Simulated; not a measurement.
# C2HClFSi radical: single points with varied inputs

How do the results and run time of C2HClFSi radical respond when the settings are drawn wide?

Method: the settings change from run to run; program: unnamed code, Gaussian basis.

## Step 1: The molecule

The geometry comes from an earlier relaxation with PBE0-D4 in a triple-zeta def2 set; it is a stationary point.

SMILES `C#C[Si](F)Cl`, 6 atoms, charge 0, spin multiplicity 2.

Atoms are counted from 1 here; the program's logs count them from 0.

Bond lengths: C1–C2 1.207 Å, C1–H6 1.067 Å, C2–Si3 1.806 Å, Si3–F4 1.592 Å, Si3–Cl5 2.039 Å. Angles: C2–C1–H6 178.9°, C1–C2–Si3 172.0°, C2–Si3–F4 109.1°, C2–Si3–Cl5 110.3°, F4–Si3–Cl5 108.4°.

## Step 2: HSE06/ANO-RCC-VTZP

Set apart from the defaults: atoms shaken by 0.08 Å, finite nuclei.

The input, in.yaml:

```yaml
crystal:
  periodic: [false, false, false]
  atoms:
    - {symbol: C, position_ang: [-1.664642, 0.237055, -0.377999]}
    - {symbol: C, position_ang: [-0.489705, -0.054919, -0.204669]}
    - {symbol: Si, position_ang: [1.113036, -0.557769, 0.358486]}
    - {symbol: F, position_ang: [1.373770, -0.277876, 1.682056]}
    - {symbol: Cl, position_ang: [2.387425, 0.209175, -0.765707]}
    - {symbol: H, position_ang: [-2.673390, 0.381973, -0.797300]}
basis:
  gaussian: {orbitals: ANO-RCC-VTZP, nuclear_model: gaussian}
magnetization: {spin_polarized: true, initial_magnetization: 1}
hamiltonian: {xc: {name: HSE06}}
output: {forces: true}
```

Command:

```console
$ dft run in.yaml --threads 4 --pin off --events-out ev --progress --plain --max-ram 10444MiB
```

The program printed (excerpt; [...] marks lines left out):

```text
Functional definition: HSE06
  name "HSE06"
  cite "Heyd, Scuseria & Ernzerhof, J. Chem. Phys. 118, 8207 (2003) doi:10.1063/1.1564060"
  cite "Krukau, Vydrov, Izmaylov & Scuseria, J. Chem. Phys. 125, 224106 (2006) doi:10.1063/1.2404663"
  cite "Heyd & Scuseria, J. Chem. Phys. 120, 7274 (2004) doi:10.1063/1.1668634"
  cite "Ernzerhof & Perdew, J. Chem. Phys. 109, 3313 (1998) doi:10.1063/1.476928"
  cite "Perdew, Burke & Ernzerhof, Phys. Rev. Lett. 77, 3865 (1996) doi:10.1103/PhysRevLett.77.3865"
  parent pbe
[...]
  # The whole range is PBE's own exchange, as in plane waves. The composition of these papers is wPBEh.
[...]
1427 factors; their error is unknown
81 factors; integrals over basis functions are off by at most 3.0e-6 eV
[...]
mean field -25253.83451432 eV, -928.0613007373 hartree, gradient 3.1e-5 eV, S^2 0.753529; 0 other end points of the search recorded, 0 dependent functions left out
[...]
reference -25253.83457189 eV, -928.0613028531 hartree; 27, 26 occupied and 145, 146 virtual orbitals, 1427 factors
Total energy: -25253.83457189 eV, -928.0613028531 hartree
Relativity: scalar
Atom 0 at    -1.664642     0.237055    -0.377999 Å, force     0.059710    -0.444395    -1.035307 eV/Å
Atom 1 at    -0.489705    -0.054919    -0.204669 Å, force    -2.205481     0.861500     0.257757 eV/Å
Atom 2 at     1.113036    -0.557769     0.358486 Å, force    -5.188232    -5.704223   -11.055698 eV/Å
Atom 3 at     1.373770    -0.277876     1.682056 Å, force     2.577839     3.143277    14.213297 eV/Å
Atom 4 at     2.387425     0.209175    -0.765707 Å, force     3.712940     2.160174    -3.151707 eV/Å
Atom 5 at    -2.673390     0.381973    -0.797300 Å, force     1.043224    -0.016333     0.771658 eV/Å
Dipole moment:    -0.193800     0.052012    -0.036501 e Å
```

Run time: 4.5 s. Hardware: 4 threads of Intel Xeon 6975P-C, shared host; peak memory 0.7 GiB.

Largest force 14.783 eV/Å, dipole 0.98 D, ⟨S²⟩ 0.754.

## Step 3: PBE-QIDH/6-31G

Options: multiplicity 4, density fitting with def2-universal-jkfit.

The input, in.yaml:

```yaml
crystal:
  periodic: [false, false, false]
  atoms:
    - {symbol: C, position_ang: [-1.695060, 0.189852, -0.451191]}
    - {symbol: C, position_ang: [-0.557856, -0.041685, -0.118319]}
    - {symbol: Si, position_ang: [1.087735, -0.629179, 0.338839]}
    - {symbol: F, position_ang: [1.409002, -0.169809, 1.828690]}
    - {symbol: Cl, position_ang: [2.494466, 0.172649, -0.900886]}
    - {symbol: H, position_ang: [-2.696087, 0.414170, -0.743234]}
basis:
  gaussian: {orbitals: 6-31G, fitting: {mean_field: def2-universal-jkfit}}
magnetization: {spin_polarized: true, initial_magnetization: 3}
hamiltonian: {xc: {name: PBE-QIDH}}
output: {forces: true}
```

The command is unchanged.

The program printed (excerpt; [...] marks lines left out):

```text
Functional definition: PBE-QIDH
  name "PBE-QIDH"
  cite "Brémond, Sancho-García, Pérez-Jiménez & Adamo, J. Chem. Phys. 141, 031101 (2014) doi:10.1063/1.4890314"
  cite "Perdew, Burke & Ernzerhof, Phys. Rev. Lett. 77, 3865 (1996) doi:10.1103/PhysRevLett.77.3865"
[...]
501 factors; integrals over basis functions are off by at most 2.0e-2 eV
[...]
mean field -25171.63516484 eV, -925.0405303606 hartree, gradient 7.4e-6 eV, S^2 3.768053; 2 other end points of the search recorded, 0 dependent functions left out
13 core orbitals not correlated: weight in the atoms' cores, before any rotation towards them, 1.000 or more for the frozen orbitals, at most 0.000 for the correlated occupied ones
reference -25171.63517514 eV, -925.0405307392 hartree; 15, 12 occupied and 27, 30 virtual orbitals, 501 factors
second order -10.08784225 eV of doubles, -0.00000000 eV of singles
[...]
Total energy: -25174.99778922 eV, -925.1641045275 hartree
Atom 0 at    -1.695060     0.189852    -0.451191 Å, force   -12.091955     2.645021    -3.552732 eV/Å
Atom 1 at    -0.557856    -0.041685    -0.118319 Å, force    11.518854    -2.728282     3.414384 eV/Å
Atom 2 at     1.087735    -0.629179     0.338839 Å, force    -2.852867    -2.146867    -1.906953 eV/Å
Atom 3 at     1.409002    -0.169809     1.828690 Å, force     1.100802     1.153749     3.540964 eV/Å
Atom 4 at     2.494466     0.172649    -0.900886 Å, force     2.123579     1.128088    -1.539036 eV/Å
Atom 5 at    -2.696087     0.414170    -0.743234 Å, force     0.201586    -0.051708     0.043372 eV/Å
Dipole moment:    -0.749675    -0.192044    -0.228122 e Å
```

Wall time 1.4 s (4 threads of Intel Xeon 6975P-C, shared host).

Largest force 12.878 eV/Å, dipole 3.88 D, ⟨S²⟩ 3.768.

## Step 4: CAM-B3LYP/6-31G*

This run has a grid of angular degree 11.

in.yaml: that of step 3 with these lines changed.

```diff
@@ -10,5 +10,5 @@
 basis:
-  gaussian: {orbitals: 6-31G, fitting: {mean_field: def2-universal-jkfit}}
-magnetization: {spin_polarized: true, initial_magnetization: 3}
-hamiltonian: {xc: {name: PBE-QIDH}}
+  gaussian: {orbitals: "6-31G*", final_grid: {core_spheres: 5, valence_spheres: 4, degree: 11}}
+magnetization: {spin_polarized: true, initial_magnetization: 1}
+hamiltonian: {xc: {name: CAM-B3LYP}}
 output: {forces: true}
```

Same command.

The program printed (excerpt; [...] marks lines left out):

```text
Functional definition: CAM-B3LYP
  name "CAM-B3LYP"
  cite "Yanai, Tew & Handy, Chem. Phys. Lett. 393, 51 (2004) doi:10.1016/j.cplett.2004.06.011"
  cite "Iikura, Tsuneda, Yanai & Hirao, J. Chem. Phys. 115, 3540 (2001) doi:10.1063/1.1383587"
  cite "Becke, Phys. Rev. A 38, 3098 (1988) doi:10.1103/PhysRevA.38.3098"
  cite "Lee, Yang & Parr, Phys. Rev. B 37, 785 (1988) doi:10.1103/PhysRevB.37.785"
  cite "Vosko, Wilk & Nusair, Can. J. Phys. 58, 1200 (1980) doi:10.1139/p80-159"
[...]
  # Exact exchange under (alpha + beta erf(omega r))/r, Becke's under what is left of 1/r.
[...]
775 factors; integrals over basis functions are off by at most 8.0e-4 eV
214 factors; integrals over basis functions are off by at most 2.9e-5 eV
[...]
mean field -25204.73229286 eV, -926.2568273816 hartree, gradient 5.7e-5 eV, S^2 0.753069; 0 other end points of the search recorded, 0 dependent functions left out
[...]
reference -25204.73245851 eV, -926.2568334691 hartree; 27, 26 occupied and 58, 59 virtual orbitals, 775 factors
Total energy: -25204.73245851 eV, -926.2568334691 hartree
Atom 0 at    -1.695060     0.189852    -0.451191 Å, force    -0.224339     0.079955    -0.068371 eV/Å
Atom 1 at    -0.557856    -0.041685    -0.118319 Å, force     0.252125    -0.083411     0.082379 eV/Å
Atom 2 at     1.087735    -0.629179     0.338839 Å, force    -0.234557    -0.222384    -0.099357 eV/Å
Atom 3 at     1.409002    -0.169809     1.828690 Å, force     0.054856     0.084725     0.366217 eV/Å
Atom 4 at     2.494466     0.172649    -0.900886 Å, force     0.212247     0.132701    -0.248384 eV/Å
Atom 5 at    -2.696087     0.414170    -0.743234 Å, force    -0.060331     0.008414    -0.032484 eV/Å
Dipole moment:    -0.467687    -0.116178    -0.117678 e Å
```

Wall time 0.7 s (4 threads of Intel Xeon 6975P-C, shared host).

Largest force 0.380 eV/Å, dipole 2.38 D, ⟨S²⟩ 0.753.

## Step 5: CAM-B3LYP/def2-TZVP

Set apart from the defaults: multiplicity 4, a grid of angular degree 11.

in.yaml: that of step 4 with these lines changed.

```diff
@@ -10,4 +10,4 @@
 basis:
-  gaussian: {orbitals: "6-31G*", final_grid: {core_spheres: 5, valence_spheres: 4, degree: 11}}
-magnetization: {spin_polarized: true, initial_magnetization: 1}
+  gaussian: {orbitals: def2-TZVP, final_grid: {core_spheres: 5, valence_spheres: 4, degree: 11}}
+magnetization: {spin_polarized: true, initial_magnetization: 3}
 hamiltonian: {xc: {name: CAM-B3LYP}}
```

Same command.

The program printed (excerpt; [...] marks lines left out):

```text
Functional definition: CAM-B3LYP
  name "CAM-B3LYP"
  cite "Yanai, Tew & Handy, Chem. Phys. Lett. 393, 51 (2004) doi:10.1016/j.cplett.2004.06.011"
  cite "Iikura, Tsuneda, Yanai & Hirao, J. Chem. Phys. 115, 3540 (2001) doi:10.1063/1.1383587"
  cite "Becke, Phys. Rev. A 38, 3098 (1988) doi:10.1103/PhysRevA.38.3098"
  cite "Lee, Yang & Parr, Phys. Rev. B 37, 785 (1988) doi:10.1103/PhysRevB.37.785"
  cite "Vosko, Wilk & Nusair, Can. J. Phys. 58, 1200 (1980) doi:10.1139/p80-159"
[...]
  # Exact exchange under (alpha + beta erf(omega r))/r, Becke's under what is left of 1/r.
[...]
1084 factors; their error is unknown
233 factors; integrals over basis functions are off by at most 1.7e-5 eV
[...]
mean field -25203.83337368 eV, -926.2237927107 hartree, gradient 3.1e-7 eV, S^2 3.758668; 4 other end points of the search recorded, 0 dependent functions left out
[...]
reference -25203.83349503 eV, -926.2237971705 hartree; 28, 25 occupied and 145, 148 virtual orbitals, 1084 factors
Total energy: -25203.83349503 eV, -926.2237971705 hartree
Atom 0 at    -1.695060     0.189852    -0.451191 Å, force    -9.918740     2.183944    -3.001951 eV/Å
Atom 1 at    -0.557856    -0.041685    -0.118319 Å, force    10.168489    -2.492497     3.020023 eV/Å
Atom 2 at     1.087735    -0.629179     0.338839 Å, force    -1.067957     0.014481    -0.260079 eV/Å
Atom 3 at     1.409002    -0.169809     1.828690 Å, force     0.347861     0.151890     0.195850 eV/Å
Atom 4 at     2.494466     0.172649    -0.900886 Å, force     0.326090     0.170883    -0.024461 eV/Å
Atom 5 at    -2.696087     0.414170    -0.743234 Å, force     0.144257    -0.028701     0.070617 eV/Å
Dipole moment:    -0.514257    -0.047675    -0.200624 e Å
```

It took 6 s on 4 threads of Intel Xeon 6975P-C, shared host; peak memory 0.76 GiB.

Largest force 10.896 eV/Å, dipole 2.66 D, ⟨S²⟩ 3.759.

## Step 6: r2SCAN0/6-31G*

Options: a grid of angular degree 47, the search for lower states set to full.

in.yaml: that of step 5 with these lines changed.

```diff
@@ -10,5 +10,5 @@
 basis:
-  gaussian: {orbitals: def2-TZVP, final_grid: {core_spheres: 5, valence_spheres: 4, degree: 11}}
-magnetization: {spin_polarized: true, initial_magnetization: 3}
-hamiltonian: {xc: {name: CAM-B3LYP}}
-output: {forces: true}
+  gaussian: {orbitals: "6-31G*", final_grid: {core_spheres: 20, valence_spheres: 16, degree: 47}}
+magnetization: {spin_polarized: true, initial_magnetization: 1}
+hamiltonian: {xc: {name: r2SCAN0}}
+scf: {lower_state_search: full}
```

Launched as before.

The program printed (excerpt; [...] marks lines left out):

```text
Functional definition: r2SCAN0
  name "r2SCAN0"
  cite "Bursch, Neugebauer, Ehlert & Grimme, J. Chem. Phys. 156, 134105 (2022) doi:10.1063/5.0086040"
  cite "Furness, Kaplan, Ning, Perdew & Sun, J. Phys. Chem. Lett. 11, 8208 (2020) doi:10.1021/acs.jpclett.0c02405"
  cite "Furness, Kaplan, Ning, Perdew & Sun, J. Phys. Chem. Lett. 11, 9248 (2020) doi:10.1021/acs.jpclett.0c03077"
  parent r2scan
[...]
775 factors; integrals over basis functions are off by at most 8.0e-4 eV
[...]
mean field -25201.51103767 eV, -926.1384484368 hartree, gradient 6.6e-5 eV, S^2 0.755107; 3 other end points of the search recorded, 0 dependent functions left out
reference -25201.51104577 eV, -926.1384487342 hartree; 27, 26 occupied and 58, 59 virtual orbitals, 775 factors
Total energy: -25201.51104577 eV, -926.1384487342 hartree
```

Run time: 4.4 s. Hardware: 4 threads of Intel Xeon 6975P-C, shared host; peak memory 0.3 GiB.

⟨S²⟩ 0.755.

## Step 7: r2SCAN/cc-pVDZ

This run has a point charge of 1.00 e beside it.

in.yaml: that of step 6 with these lines changed.

```diff
@@ -10,5 +10,4 @@
 basis:
-  gaussian: {orbitals: "6-31G*", final_grid: {core_spheres: 20, valence_spheres: 16, degree: 47}}
+  gaussian: {orbitals: cc-pVDZ, point_charges: [{charge: 1.00, position_ang: [5.544, -0.156, -0.562]}]}
 magnetization: {spin_polarized: true, initial_magnetization: 1}
-hamiltonian: {xc: {name: r2SCAN0}}
-scf: {lower_state_search: full}
+hamiltonian: {xc: {name: r2SCAN}}
```

Launched as before.

The program printed:

```text
Functional definition: r2SCAN
  name "r2SCAN"
  cite "Furness, Kaplan, Ning, Perdew & Sun, J. Phys. Chem. Lett. 11, 8208 (2020) doi:10.1021/acs.jpclett.0c02405"
  cite "Furness, Kaplan, Ning, Perdew & Sun, J. Phys. Chem. Lett. 11, 9248 (2020) doi:10.1021/acs.jpclett.0c03077"
  parent r2scan
  parameter k0 = 0.174
  parameter k1 = 0.065
  parameter a1 = 4.9479
  exchange = r2scan_x(k0 = k0, k1 = k1, a1 = a1)
  correlation = r2scan_c
1056 factors; their error is unknown
mean field evaluation 1: about -25198.0236 eV, gradient 3.4e1 eV
mean field evaluation 2: about -25180.2420 eV, gradient 6.1e1 eV
mean field evaluation 4: about -25203.3203 eV, gradient 1.0e1 eV
mean field evaluation 8: about -25203.8471 eV, gradient 9.6e-2 eV
mean field evaluation 16: about -25203.8085 eV, gradient 5.4e-4 eV
mean field -25203.80851105 eV, -926.2228790261 hartree, gradient 4.6e-5 eV, S^2 0.753678; 0 other end points of the search recorded, 0 dependent functions left out
reference -25203.80852034 eV, -926.2228793675 hartree; 27, 26 occupied and 56, 57 virtual orbitals, 1056 factors
Total energy: -25203.80852034 eV, -926.2228793675 hartree
```

It took 1.2 s on 4 threads of Intel Xeon 6975P-C, shared host.

⟨S²⟩ 0.754.

## Step 8: r2SCAN50/def2-SVP

Set apart from the defaults: finite nuclei, D4 dispersion, the search for lower states set to light.

in.yaml: that of step 7 with these lines changed.

```diff
@@ -10,4 +10,6 @@
 basis:
-  gaussian: {orbitals: cc-pVDZ, point_charges: [{charge: 1.00, position_ang: [5.544, -0.156, -0.562]}]}
+  gaussian: {orbitals: def2-SVP, nuclear_model: gaussian}
 magnetization: {spin_polarized: true, initial_magnetization: 1}
-hamiltonian: {xc: {name: r2SCAN}}
+hamiltonian: {xc: {name: r2SCAN50}, dispersion: d4}
+scf: {lower_state_search: light}
+output: {forces: true}
```

Launched as before.

The program printed (excerpt; [...] marks lines left out):

```text
Functional definition: r2SCAN50
  name "r2SCAN50"
  cite "Bursch, Neugebauer, Ehlert & Grimme, J. Chem. Phys. 156, 134105 (2022) doi:10.1063/5.0086040"
  cite "Furness, Kaplan, Ning, Perdew & Sun, J. Phys. Chem. Lett. 11, 8208 (2020) doi:10.1021/acs.jpclett.0c02405"
  cite "Furness, Kaplan, Ning, Perdew & Sun, J. Phys. Chem. Lett. 11, 9248 (2020) doi:10.1021/acs.jpclett.0c03077"
  parent r2scan
[...]
795 factors; integrals over basis functions are off by at most 1.2e-3 eV
[...]
mean field -25191.51108576 eV, -925.7709569821 hartree, gradient 8.6e-5 eV, S^2 0.756901; 0 other end points of the search recorded, 0 dependent functions left out
[...]
reference -25191.51109092 eV, -925.7709571719 hartree; 27, 26 occupied and 56, 57 virtual orbitals, 795 factors
Total energy: -25191.56265074 eV, -925.7728519601 hartree
Atom 0 at    -1.695060     0.189852    -0.451191 Å, force     0.198030    -0.009973     0.060468 eV/Å
Atom 1 at    -0.557856    -0.041685    -0.118319 Å, force    -0.184711     0.010494    -0.058097 eV/Å
Atom 2 at     1.087735    -0.629179     0.338839 Å, force    -0.050632    -0.182476    -0.363619 eV/Å
Atom 3 at     1.409002    -0.169809     1.828690 Å, force     0.099445     0.140789     0.393014 eV/Å
Atom 4 at     2.494466     0.172649    -0.900886 Å, force     0.023520     0.024835    -0.006573 eV/Å
Atom 5 at    -2.696087     0.414170    -0.743234 Å, force    -0.085651     0.016331    -0.025192 eV/Å
Dipole moment:    -0.429926    -0.134727    -0.180429 e Å
```

Wall time 1.5 s (4 threads of Intel Xeon 6975P-C, shared host); peak memory 0.28 GiB.

Largest force 0.429 eV/Å, dipole 2.33 D, ⟨S²⟩ 0.757.

## Step 9: wPBEh/def2-TZVP

in.yaml: that of step 8 with these lines changed.

```diff
@@ -10,6 +10,5 @@
 basis:
-  gaussian: {orbitals: def2-SVP, nuclear_model: gaussian}
+  gaussian: {orbitals: def2-TZVP}
 magnetization: {spin_polarized: true, initial_magnetization: 1}
-hamiltonian: {xc: {name: r2SCAN50}, dispersion: d4}
-scf: {lower_state_search: light}
+hamiltonian: {xc: {name: wPBEh}}
 output: {forces: true}
```

Same command.

The program printed (excerpt; [...] marks lines left out):

```text
Functional definition: wPBEh
  name "wPBEh"
  cite "Heyd, Scuseria & Ernzerhof, J. Chem. Phys. 118, 8207 (2003) doi:10.1063/1.1564060"
  cite "Krukau, Vydrov, Izmaylov & Scuseria, J. Chem. Phys. 125, 224106 (2006) doi:10.1063/1.2404663"
  cite "Heyd & Scuseria, J. Chem. Phys. 120, 7274 (2004) doi:10.1063/1.1668634"
  cite "Ernzerhof & Perdew, J. Chem. Phys. 109, 3313 (1998) doi:10.1063/1.476928"
  cite "Perdew, Burke & Ernzerhof, Phys. Rev. Lett. 77, 3865 (1996) doi:10.1103/PhysRevLett.77.3865"
  parent pbe
[...]
1096 factors; their error is unknown
68 factors; integrals over basis functions are off by at most 1.6e-6 eV
[...]
mean field -25198.86370018 eV, -926.0411605784 hartree, gradient 2.3e-5 eV, S^2 0.752906; 0 other end points of the search recorded, 0 dependent functions left out
[...]
reference -25198.86373818 eV, -926.0411619750 hartree; 27, 26 occupied and 146, 147 virtual orbitals, 1096 factors
Total energy: -25198.86373818 eV, -926.0411619750 hartree
Atom 0 at    -1.695060     0.189852    -0.451191 Å, force    -0.003117     0.002829    -0.001187 eV/Å
Atom 1 at    -0.557856    -0.041685    -0.118319 Å, force    -0.022141    -0.001636    -0.001987 eV/Å
Atom 2 at     1.087735    -0.629179     0.338839 Å, force    -0.023907    -0.014136    -0.014478 eV/Å
Atom 3 at     1.409002    -0.169809     1.828690 Å, force     0.006491     0.007007     0.035122 eV/Å
Atom 4 at     2.494466     0.172649    -0.900886 Å, force     0.029980     0.009652    -0.021695 eV/Å
Atom 5 at    -2.696087     0.414170    -0.743234 Å, force     0.012694    -0.003715     0.004225 eV/Å
Dipole moment:    -0.379512    -0.076270    -0.173588 e Å
```

Wall time 2.1 s (4 threads of Intel Xeon 6975P-C, shared host); peak memory 0.52 GiB.

Largest force 0.038 eV/Å, dipole 2.04 D, ⟨S²⟩ 0.753.

## Step 10: PBE0/6-31G

Set apart from the defaults: a point charge of 1.00 e beside it.

in.yaml: that of step 9 with these lines changed.

```diff
@@ -10,5 +10,5 @@
 basis:
-  gaussian: {orbitals: def2-TZVP}
+  gaussian: {orbitals: 6-31G, point_charges: [{charge: 1.00, position_ang: [6.635, 0.520, 0.983]}]}
 magnetization: {spin_polarized: true, initial_magnetization: 1}
-hamiltonian: {xc: {name: wPBEh}}
+hamiltonian: {xc: {name: PBE0}}
 output: {forces: true}
```

Same command.

The program printed (excerpt; [...] marks lines left out):

```text
Functional definition: PBE0
  name "PBE0"
  cite "Adamo & Barone, J. Chem. Phys. 110, 6158 (1999) doi:10.1063/1.478522"
  cite "Perdew, Burke & Ernzerhof, Phys. Rev. Lett. 77, 3865 (1996) doi:10.1103/PhysRevLett.77.3865"
  parent pbe
[...]
641 factors; integrals over basis functions are off by at most 2.2e-4 eV
[...]
mean field -25190.67125488 eV, -925.7400937666 hartree, gradient 6.1e-5 eV, S^2 0.752650; 0 other end points of the search recorded, 0 dependent functions left out
[...]
reference -25190.67127931 eV, -925.7400946643 hartree; 27, 26 occupied and 28, 29 virtual orbitals, 641 factors
Total energy: -25190.67127931 eV, -925.7400946643 hartree
Atom 0 at    -1.695060     0.189852    -0.451191 Å, force    -1.218874     0.253381    -0.311022 eV/Å
Atom 1 at    -0.557856    -0.041685    -0.118319 Å, force     0.977024    -0.214724     0.165457 eV/Å
Atom 2 at     1.087735    -0.629179     0.338839 Å, force    -2.691088    -2.317188    -1.796703 eV/Å
Atom 3 at     1.409002    -0.169809     1.828690 Å, force     0.992577     1.124905     3.557684 eV/Å
Atom 4 at     2.494466     0.172649    -0.900886 Å, force     2.084098     1.119142    -1.565166 eV/Å
Atom 5 at    -2.696087     0.414170    -0.743234 Å, force    -0.053723     0.024864    -0.016700 eV/Å
Dipole moment:    -0.848370    -0.204847    -0.197168 e Å
```

Wall time 0.7 s (4 threads of Intel Xeon 6975P-C, shared host).

Largest force 3.980 eV/Å, dipole 4.30 D, ⟨S²⟩ 0.753.

## Step 11: The runs in one table

```
              level  charge  multiplicity               geometry  functions  energy (eV)   time
 HSE06/ANO-RCC-VTZP       0             2                 shaken        172   -25253.835  4.5 s
     PBE-QIDH/6-31G       0             4                relaxed         55   -25174.998  1.4 s
   CAM-B3LYP/6-31G*       0             2                relaxed         85   -25204.732  0.7 s
CAM-B3LYP/def2-TZVP       0             4                relaxed        173   -25203.833    6 s
     r2SCAN0/6-31G*       0             2                relaxed         85   -25201.511  4.4 s
     r2SCAN/cc-pVDZ       0             2  relaxed, point charge         83   -25203.809  1.2 s
  r2SCAN50/def2-SVP       0             2                relaxed         83   -25191.563  1.5 s
    wPBEh/def2-TZVP       0             2                relaxed        173   -25198.864  2.1 s
         PBE0/6-31G       0             2  relaxed, point charge         55   -25190.671  0.7 s
```

## Step 12: Summary of results

| quantity | value |
| --- | --- |
| runs | 9 |
| quickest | CAM-B3LYP/6-31G*, 0.7 s |
| slowest | CAM-B3LYP/def2-TZVP, 6 s |
| spread of total energies, same state and geometry | 13.2 eV |
| dipole, same state and geometry | 2.04 to 2.38 D |

What this shows: Run time spans a factor of 9, from CAM-B3LYP/6-31G* to CAM-B3LYP/def2-TZVP. The jobs differ in tasks and options as well as level. The totals spread over 13 eV; they can't be compared across methods or bases. At the PBE0-D4/def2-TZVP geometry and in the same state, the sound runs without point charges leave forces up to 0.43 eV/Å (r2SCAN50/def2-SVP), against 14.8 eV/Å where the atoms were moved. At that geometry and state the dipole changes by 17 % between the lowest and highest value.
